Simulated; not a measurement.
**C₂H₈InN: a short trajectory**

What does C₂H₈InN do in its first 20 fs at constant energy, with the temperature set to 300 K?

Computed with an electronic-structure code, Gaussian basis. Level: BLYP/def2-SVP.

### 1 The relaxed structure

An earlier PBE0-D4 in a triple-zeta def2 set relaxation fixed the geometry. In takes the def2 core potential; no spin-orbit term is included.

SMILES `[CH3][In]([CH3])[NH2]`, 12 atoms, charge 0, spin multiplicity 1.

Atoms are counted from 1 here; the program's logs count them from 0.

Bond lengths: C1–In2 2.149 Å, C1–H5 1.091 Å, C1–H6 1.091 Å, C1–H7 1.090 Å, In2–C3 2.149 Å, In2–N4 2.021 Å, C3–H8 1.092 Å, C3–H9 1.090 Å, C3–H10 1.091 Å, N4–H11 1.007 Å, N4–H12 1.007 Å. Angles: In2–C1–H5 110.4°, In2–C1–H6 110.4°, In2–C1–H7 110.4°, H5–C1–H6 107.9°, H5–C1–H7 108.9°, H6–C1–H7 108.8°, C1–In2–C3 131.2°, C1–In2–N4 114.4°, C3–In2–N4 114.4°, In2–C3–H8 110.1°, In2–C3–H9 110.3°, In2–C3–H10 110.8°, H8–C3–H9 108.6°, H8–C3–H10 108.0°, H9–C3–H10 109.0°, In2–N4–H11 124.6°, In2–N4–H12 124.6°, H11–N4–H12 110.8°.

### 2 The run

Contents of in.yaml:

```yaml
crystal:
  periodic: [false, false, false]
  atoms:
    - {symbol: C, position_ang: [-0.704033, 1.760444, -0.949170]}
    - {symbol: In, position_ang: [-0.031450, -0.059439, -0.025761]}
    - {symbol: C, position_ang: [1.487008, -0.418690, 1.451512]}
    - {symbol: N, position_ang: [-0.992737, -1.721265, -0.656250]}
    - {symbol: H, position_ang: [0.123739, 2.259036, -1.456439]}
    - {symbol: H, position_ang: [-1.098214, 2.445431, -0.196321]}
    - {symbol: H, position_ang: [-1.487741, 1.549569, -1.677260]}
    - {symbol: H, position_ang: [1.159572, -0.044714, 2.423737]}
    - {symbol: H, position_ang: [1.685484, -1.487425, 1.538565]}
    - {symbol: H, position_ang: [2.413291, 0.094175, 1.188068]}
    - {symbol: H, position_ang: [-1.744480, -1.726597, -1.325503]}
    - {symbol: H, position_ang: [-0.810439, -2.650525, -0.315179]}
basis:
  gaussian: {orbitals: def2-SVP}
hamiltonian: {xc: {name: BLYP}}
md: {timestep: 1 fs, n_steps: 20, ensemble: nve, temperature: 300, initial_velocities: maxwell_boltzmann, seed: 812}
```

On the command line:

```
$ dft run in.yaml --threads 4 --pin off --events-out ev --progress --plain --max-ram 10444MiB
```

The log of the run:

```text
Functional definition: BLYP
  name "BLYP"
  cite "Becke, Phys. Rev. A 38, 3098 (1988) doi:10.1103/PhysRevA.38.3098"
  cite "Lee, Yang & Parr, Phys. Rev. B 37, 785 (1988) doi:10.1103/PhysRevB.37.785"
  parameter beta = 0.0042
  parameter a = 0.04918
  parameter b = 0.132
  parameter c = 0.2533
  parameter d = 0.349
  exchange = b88_x(beta = beta)
  correlation = lyp_c(a = a, b = b, c = c, d = d)
1268 factors; their error is unknown
mean field evaluation 1: about -8835.5833 eV, gradient 1.1e2 eV
mean field evaluation 2: about -8759.7012 eV, gradient 1.7e2 eV
mean field evaluation 4: about -8861.1874 eV, gradient 1.6e1 eV
mean field evaluation 8: about -8861.8692 eV, gradient 3.2e-1 eV
mean field evaluation 16: about -8861.8319 eV, gradient 2.8e-4 eV
mean field -8861.83189699 eV, -325.6663154489 hartree, gradient 6.6e-5 eV, S^2 0.000000; 0 other end points of the search recorded, 0 dependent functions left out
the calculation of the forces begins
reference -8861.83226433 eV, -325.6663289485 hartree; 24, 24 occupied and 84, 84 virtual orbitals, 1268 factors
md step     0: t =     0.00 fs  T =   300.0 K  F+E_penalty+E_count = -8861.83189699 eV  E_kin = 0.387780 eV  conserved = -8861.44411699 eV  (28 SCF iters)
these checks for a lower state are left out or cut short: starts, cluster_reference, orbital_swaps, neighbouring_geometries, increment
1268 factors; their error is unknown
mean field -8861.80794231 eV, -325.6654351308 hartree, gradient 1.3e-5 eV, S^2 0.000000; 0 other end points of the search recorded, 0 dependent functions left out
the calculation of the forces begins
reference -8861.80830929 eV, -325.6654486170 hartree; 24, 24 occupied and 84, 84 virtual orbitals, 1268 factors
md step     1: t =     1.00 fs  T =   283.1 K  F+E_penalty+E_count = -8861.80794231 eV  E_kin = 0.365871 eV  conserved = -8861.44207118 eV  (31 SCF iters)
these checks for a lower state are left out or cut short: starts, cluster_reference, orbital_swaps, neighbouring_geometries, increment
1268 factors; their error is unknown
mean field evaluation 32: about -8861.7696 eV, gradient 1.3e-5 eV
mean field -8861.76957502 eV, -325.6640251589 hartree, gradient 1.3e-5 eV, S^2 0.000000; 0 other end points of the search recorded, 0 dependent functions left out
the calculation of the forces begins
reference -8861.76994193 eV, -325.6640386426 hartree; 24, 24 occupied and 84, 84 virtual orbitals, 1268 factors
md step     2: t =     2.00 fs  T =   253.6 K  F+E_penalty+E_count = -8861.76957502 eV  E_kin = 0.327803 eV  conserved = -8861.44177181 eV  (31 SCF iters)
these checks for a lower state are left out or cut short: starts, cluster_reference, orbital_swaps, neighbouring_geometries, increment
1268 factors; their error is unknown
mean field -8861.72258493 eV, -325.6622983047 hartree, gradient 1.3e-5 eV, S^2 0.000000; 0 other end points of the search recorded, 0 dependent functions left out
the calculation of the forces begins
reference -8861.72295216 eV, -325.6623118005 hartree; 24, 24 occupied and 84, 84 virtual orbitals, 1268 factors
md step     3: t =     3.00 fs  T =   216.5 K  F+E_penalty+E_count = -8861.72258493 eV  E_kin = 0.279787 eV  conserved = -8861.44279830 eV  (30 SCF iters)
these checks for a lower state are left out or cut short: starts, cluster_reference, orbital_swaps, neighbouring_geometries, increment
1268 factors; their error is unknown
mean field -8861.65586657 eV, -325.6598464503 hartree, gradient 1.5e-5 eV, S^2 0.000000; 0 other end points of the search recorded, 0 dependent functions left out
the calculation of the forces begins
reference -8861.65623424 eV, -325.6598599622 hartree; 24, 24 occupied and 84, 84 virtual orbitals, 1268 factors
md step     4: t =     4.00 fs  T =   166.2 K  F+E_penalty+E_count = -8861.65586657 eV  E_kin = 0.214889 eV  conserved = -8861.44097773 eV  (30 SCF iters)
these checks for a lower state are left out or cut short: starts, cluster_reference, orbital_swaps, neighbouring_geometries, increment
1268 factors; their error is unknown
mean field -8861.59518333 eV, -325.6576163823 hartree, gradient 1.6e-5 eV, S^2 0.000000; 0 other end points of the search recorded, 0 dependent functions left out
the calculation of the forces begins
reference -8861.59555129 eV, -325.6576299048 hartree; 24, 24 occupied and 84, 84 virtual orbitals, 1268 factors
md step     5: t =     5.00 fs  T =   121.5 K  F+E_penalty+E_count = -8861.59518333 eV  E_kin = 0.157097 eV  conserved = -8861.43808612 eV  (31 SCF iters)
these checks for a lower state are left out or cut short: starts, cluster_reference, orbital_swaps, neighbouring_geometries, increment
1268 factors; their error is unknown
mean field -8861.58194825 eV, -325.6571300022 hartree, gradient 1.7e-5 eV, S^2 0.000000; 0 other end points of the search recorded, 0 dependent functions left out
the calculation of the forces begins
reference -8861.58231637 eV, -325.6571435304 hartree; 24, 24 occupied and 84, 84 virtual orbitals, 1268 factors
md step     6: t =     6.00 fs  T =   111.5 K  F+E_penalty+E_count = -8861.58194825 eV  E_kin = 0.144132 eV  conserved = -8861.43781656 eV  (32 SCF iters)
these checks for a lower state are left out or cut short: starts, cluster_reference, orbital_swaps, neighbouring_geometries, increment
1268 factors; their error is unknown
mean field evaluation 64: about -8861.6203 eV, gradient 7.0e-5 eV
mean field -8861.62026097 eV, -325.6585379689 hartree, gradient 1.7e-5 eV, S^2 0.000000; 0 other end points of the search recorded, 0 dependent functions left out
the calculation of the forces begins
reference -8861.62062924 eV, -325.6585515023 hartree; 24, 24 occupied and 84, 84 virtual orbitals, 1268 factors
md step     7: t =     7.00 fs  T =   139.1 K  F+E_penalty+E_count = -8861.62026097 eV  E_kin = 0.179806 eV  conserved = -8861.44045510 eV  (32 SCF iters)
these checks for a lower state are left out or cut short: starts, cluster_reference, orbital_swaps, neighbouring_geometries, increment
1268 factors; their error is unknown
mean field -8861.67138221 eV, -325.6604166398 hartree, gradient 1.6e-5 eV, S^2 0.000000; 0 other end points of the search recorded, 0 dependent functions left out
the calculation of the forces begins
reference -8861.67175064 eV, -325.6604301792 hartree; 24, 24 occupied and 84, 84 virtual orbitals, 1268 factors
md step     8: t =     8.00 fs  T =   176.6 K  F+E_penalty+E_count = -8861.67138221 eV  E_kin = 0.228302 eV  conserved = -8861.44308010 eV  (32 SCF iters)
these checks for a lower state are left out or cut short: starts, cluster_reference, orbital_swaps, neighbouring_geometries, increment
1268 factors; their error is unknown
mean field -8861.69771530 eV, -325.6613843627 hartree, gradient 1.4e-5 eV, S^2 0.000000; 0 other end points of the search recorded, 0 dependent functions left out
the calculation of the forces begins
reference -8861.69808392 eV, -325.6613979092 hartree; 24, 24 occupied and 84, 84 virtual orbitals, 1268 factors
md step     9: t =     9.00 fs  T =   197.5 K  F+E_penalty+E_count = -8861.69771530 eV  E_kin = 0.255237 eV  conserved = -8861.44247867 eV  (31 SCF iters)
these checks for a lower state are left out or cut short: starts, cluster_reference, orbital_swaps, neighbouring_geometries, increment
1268 factors; their error is unknown
mean field -8861.70965325 eV, -325.6618230744 hartree, gradient 1.3e-5 eV, S^2 0.000000; 0 other end points of the search recorded, 0 dependent functions left out
the calculation of the forces begins
reference -8861.71002224 eV, -325.6618366346 hartree; 24, 24 occupied and 84, 84 virtual orbitals, 1268 factors
md step    10: t =    10.00 fs  T =   209.1 K  F+E_penalty+E_count = -8861.70965325 eV  E_kin = 0.270335 eV  conserved = -8861.43931856 eV  (30 SCF iters)
these checks for a lower state are left out or cut short: starts, cluster_reference, orbital_swaps, neighbouring_geometries, increment
1268 factors; their error is unknown
mean field -8861.75141811 eV, -325.6633579048 hartree, gradient 1.2e-5 eV, S^2 0.000000; 0 other end points of the search recorded, 0 dependent functions left out
the calculation of the forces begins
reference -8861.75178786 eV, -325.6633714929 hartree; 24, 24 occupied and 84, 84 virtual orbitals, 1268 factors
md step    11: t =    11.00 fs  T =   241.3 K  F+E_penalty+E_count = -8861.75141811 eV  E_kin = 0.311953 eV  conserved = -8861.43946560 eV  (31 SCF iters)
these checks for a lower state are left out or cut short: starts, cluster_reference, orbital_swaps, neighbouring_geometries, increment
1268 factors; their error is unknown
mean field evaluation 96: about -8861.8406 eV, gradient 2.0e0 eV
mean field -8861.81826438 eV, -325.6658144599 hartree, gradient 1.1e-5 eV, S^2 0.000000; 0 other end points of the search recorded, 0 dependent functions left out
the calculation of the forces begins
reference -8861.81863517 eV, -325.6658280860 hartree; 24, 24 occupied and 84, 84 virtual orbitals, 1268 factors
md step    12: t =    12.00 fs  T =   289.2 K  F+E_penalty+E_count = -8861.81826438 eV  E_kin = 0.373804 eV  conserved = -8861.44446058 eV  (31 SCF iters)
these checks for a lower state are left out or cut short: starts, cluster_reference, orbital_swaps, neighbouring_geometries, increment
1268 factors; their error is unknown
mean field -8861.83924338 eV, -325.6665854237 hartree, gradient 1.2e-5 eV, S^2 0.000000; 0 other end points of the search recorded, 0 dependent functions left out
the calculation of the forces begins
reference -8861.83961506 eV, -325.6665990827 hartree; 24, 24 occupied and 84, 84 virtual orbitals, 1268 factors
md step    13: t =    13.00 fs  T =   303.7 K  F+E_penalty+E_count = -8861.83924338 eV  E_kin = 0.392532 eV  conserved = -8861.44671166 eV  (31 SCF iters)
these checks for a lower state are left out or cut short: starts, cluster_reference, orbital_swaps, neighbouring_geometries, increment
1268 factors; their error is unknown
mean field -8861.78042857 eV, -325.6644240193 hartree, gradient 1.3e-5 eV, S^2 0.000000; 0 other end points of the search recorded, 0 dependent functions left out
the calculation of the forces begins
reference -8861.78080076 eV, -325.6644376971 hartree; 24, 24 occupied and 84, 84 virtual orbitals, 1268 factors
md step    14: t =    14.00 fs  T =   260.9 K  F+E_penalty+E_count = -8861.78042857 eV  E_kin = 0.337300 eV  conserved = -8861.44312831 eV  (31 SCF iters)
these checks for a lower state are left out or cut short: starts, cluster_reference, orbital_swaps, neighbouring_geometries, increment
1268 factors; their error is unknown
mean field -8861.69266659 eV, -325.6611988261 hartree, gradient 1.4e-5 eV, S^2 0.000000; 0 other end points of the search recorded, 0 dependent functions left out
the calculation of the forces begins
reference -8861.69303913 eV, -325.6612125168 hartree; 24, 24 occupied and 84, 84 virtual orbitals, 1268 factors
md step    15: t =    15.00 fs  T =   196.7 K  F+E_penalty+E_count = -8861.69266659 eV  E_kin = 0.254271 eV  conserved = -8861.43839580 eV  (31 SCF iters)
these checks for a lower state are left out or cut short: starts, cluster_reference, orbital_swaps, neighbouring_geometries, increment
1268 factors; their error is unknown
mean field evaluation 128: about -8861.6469 eV, gradient 1.0e-3 eV
mean field -8861.64693186 eV, -325.6595181059 hartree, gradient 1.4e-5 eV, S^2 0.000000; 0 other end points of the search recorded, 0 dependent functions left out
the calculation of the forces begins
reference -8861.64730493 eV, -325.6595318159 hartree; 24, 24 occupied and 84, 84 virtual orbitals, 1268 factors
md step    16: t =    16.00 fs  T =   162.3 K  F+E_penalty+E_count = -8861.64693186 eV  E_kin = 0.209771 eV  conserved = -8861.43716067 eV  (32 SCF iters)
these checks for a lower state are left out or cut short: starts, cluster_reference, orbital_swaps, neighbouring_geometries, increment
1268 factors; their error is unknown
mean field -8861.66224932 eV, -325.6600810123 hartree, gradient 1.3e-5 eV, S^2 0.000000; 0 other end points of the search recorded, 0 dependent functions left out
the calculation of the forces begins
reference -8861.66262322 eV, -325.6600947527 hartree; 24, 24 occupied and 84, 84 virtual orbitals, 1268 factors
md step    17: t =    17.00 fs  T =   171.7 K  F+E_penalty+E_count = -8861.66224932 eV  E_kin = 0.221990 eV  conserved = -8861.44025965 eV  (32 SCF iters)
these checks for a lower state are left out or cut short: starts, cluster_reference, orbital_swaps, neighbouring_geometries, increment
1268 factors; their error is unknown
mean field -8861.69244207 eV, -325.6611905752 hartree, gradient 1.2e-5 eV, S^2 0.000000; 0 other end points of the search recorded, 0 dependent functions left out
the calculation of the forces begins
reference -8861.69281696 eV, -325.6612043520 hartree; 24, 24 occupied and 84, 84 virtual orbitals, 1268 factors
1268 factors; their error is unknown
mean field evaluation 160: about -8861.6924 eV, gradient 3.7e-3 eV
mean field -8861.69244207 eV, -325.6611905752 hartree, gradient 1.3e-5 eV, S^2 0.000000; 1 other end points of the search recorded, 0 dependent functions left out
the calculation of the forces begins
reference -8861.69281696 eV, -325.6612043520 hartree; 24, 24 occupied and 84, 84 virtual orbitals, 1268 factors
md step    18: t =    18.00 fs  T =   192.0 K  F+E_penalty+E_count = -8861.69244207 eV  E_kin = 0.248166 eV  conserved = -8861.44427594 eV  (29 SCF iters)
these checks for a lower state are left out or cut short: starts, cluster_reference, orbital_swaps, neighbouring_geometries, increment
1268 factors; their error is unknown
mean field -8861.68055231 eV, -325.6607536347 hartree, gradient 1.0e-5 eV, S^2 0.000000; 0 other end points of the search recorded, 0 dependent functions left out
the calculation of the forces begins
reference -8861.68092805 eV, -325.6607674429 hartree; 24, 24 occupied and 84, 84 virtual orbitals, 1268 factors
md step    19: t =    19.00 fs  T =   183.3 K  F+E_penalty+E_count = -8861.68055231 eV  E_kin = 0.236894 eV  conserved = -8861.44365799 eV  (32 SCF iters)
these checks for a lower state are left out or cut short: starts, cluster_reference, orbital_swaps, neighbouring_geometries, increment
1268 factors; their error is unknown
mean field -8861.63870297 eV, -325.6592156999 hartree, gradient 2.5e-5 eV, S^2 0.000000; 0 other end points of the search recorded, 0 dependent functions left out
the calculation of the forces begins
reference -8861.63907929 eV, -325.6592295290 hartree; 24, 24 occupied and 84, 84 virtual orbitals, 1268 factors
1268 factors; their error is unknown
mean field evaluation 192: about -8861.6386 eV, gradient 1.8e-1 eV
mean field -8861.63870297 eV, -325.6592156999 hartree, gradient 2.5e-5 eV, S^2 0.000000; 1 other end points of the search recorded, 0 dependent functions left out
the calculation of the forces begins
reference -8861.63907929 eV, -325.6592295290 hartree; 24, 24 occupied and 84, 84 virtual orbitals, 1268 factors
md step    20: t =    20.00 fs  T =   154.9 K  F+E_penalty+E_count = -8861.63870297 eV  E_kin = 0.200217 eV  conserved = -8861.43848607 eV  (30 SCF iters)
Total energy: -8861.63907929 eV, -325.6592295290 hartree
Atom 0 at    -0.741639     1.842245    -0.983592 Å, force     0.612358    -0.838433     1.069460 eV/Å
Atom 1 at    -0.029891    -0.056156    -0.024071 Å, force    -0.326636    -0.389566    -0.021722 eV/Å
Atom 2 at     1.558354    -0.424421     1.512192 Å, force    -0.854354     0.691220    -1.001528 eV/Å
Atom 3 at    -1.014792    -1.808940    -0.701193 Å, force     1.089364     1.240808     0.343926 eV/Å
Atom 4 at     0.214786     2.318602    -1.243673 Å, force    -0.229904     0.343228    -0.521637 eV/Å
Atom 5 at    -1.274809     2.401611    -0.207594 Å, force    -0.087259     0.289671     0.225421 eV/Å
Atom 6 at    -1.430283     1.534676    -1.758755 Å, force    -0.175035     0.139087    -0.883701 eV/Å
Atom 7 at     1.291942     0.198710     2.368814 Å, force    -0.043129    -0.188198     0.572948 eV/Å
Atom 8 at     1.526374    -1.494177     1.606361 Å, force     0.009279    -0.952143     0.725052 eV/Å
Atom 9 at     2.520530    -0.125112     1.121534 Å, force     0.760541     0.304868    -0.328046 eV/Å
Atom 10 at    -1.777425    -1.762407    -1.340829 Å, force    -1.025594     0.366259    -0.970743 eV/Å
Atom 11 at    -1.103076    -2.694966    -0.247018 Å, force     0.270369    -1.006800     0.790570 eV/Å
Dipole moment:    -0.055822     0.038142     0.056691 e Å
```

It took 14 s on 4 threads of Intel Xeon 6975P-C, shared host.

### 3 Frames and traces

Step by step, with energies from the first frame:

```tsv
time (fs)	T (K)	potential (meV)	conserved (meV)	C1–In2 (Å)
0.0	300	0.0	0.00	2.149
1.0	283	24.0	2.05	2.144
2.0	254	62.3	2.34	2.140
3.0	216	109.3	1.32	2.137
4.0	166	176.0	3.14	2.136
5.0	122	236.7	6.03	2.136
6.0	112	249.9	6.30	2.137
7.0	139	211.6	3.66	2.141
8.0	177	160.5	1.04	2.146
9.0	197	134.2	1.64	2.153
10.0	209	122.2	4.80	2.160
11.0	241	80.5	4.65	2.167
12.0	289	13.6	-0.34	2.175
13.0	304	-7.3	-2.60	2.183
14.0	261	51.5	0.99	2.191
15.0	197	139.2	5.72	2.200
16.0	162	185.0	6.96	2.209
17.0	172	169.6	3.86	2.218
18.0	192	139.5	-0.16	2.227
19.0	183	151.3	0.46	2.235
20.0	155	193.2	5.63	2.243
```

Positions (Å) and forces (eV/Å) at 20.0 fs:

```xyz
12

C    -0.742    1.842   -0.984    0.612   -0.838    1.069
In   -0.030   -0.056   -0.024   -0.327   -0.390   -0.022
C     1.558   -0.424    1.512   -0.854    0.691   -1.002
N    -1.015   -1.809   -0.701    1.089    1.241    0.344
H     0.215    2.319   -1.244   -0.230    0.343   -0.522
H    -1.275    2.402   -0.208   -0.087    0.290    0.225
H    -1.430    1.535   -1.759   -0.175    0.139   -0.884
H     1.292    0.199    2.369   -0.043   -0.188    0.573
H     1.526   -1.494    1.606    0.009   -0.952    0.725
H     2.521   -0.125    1.122    0.761    0.305   -0.328
H    -1.777   -1.762   -1.341   -1.026    0.366   -0.971
H    -1.103   -2.695   -0.247    0.270   -1.007    0.791
```

### 4 Results

| quantity | value |
| --- | --- |
| length | 20 steps of 1.0 fs |
| temperature, first and last frame | 300, 155 K |
| temperature, second half | mean 215 K, from 155 to 304 K |
| swing of the potential | 257 meV |
| largest change of the conserved energy | 6.96 meV |
| range of C1–In2 | 2.136 to 2.243 Å |

The temperature starts at 300 K and ranges from 112 to 304 K; in so small a system it swings widely. The conserved energy moves by 6.96 meV, 2.7 % of the potential's swing, so the step is short enough for this stretch. C1–In2 swings most, by 0.11 Å; no bond breaks. A run of 20 fs gives no averages.
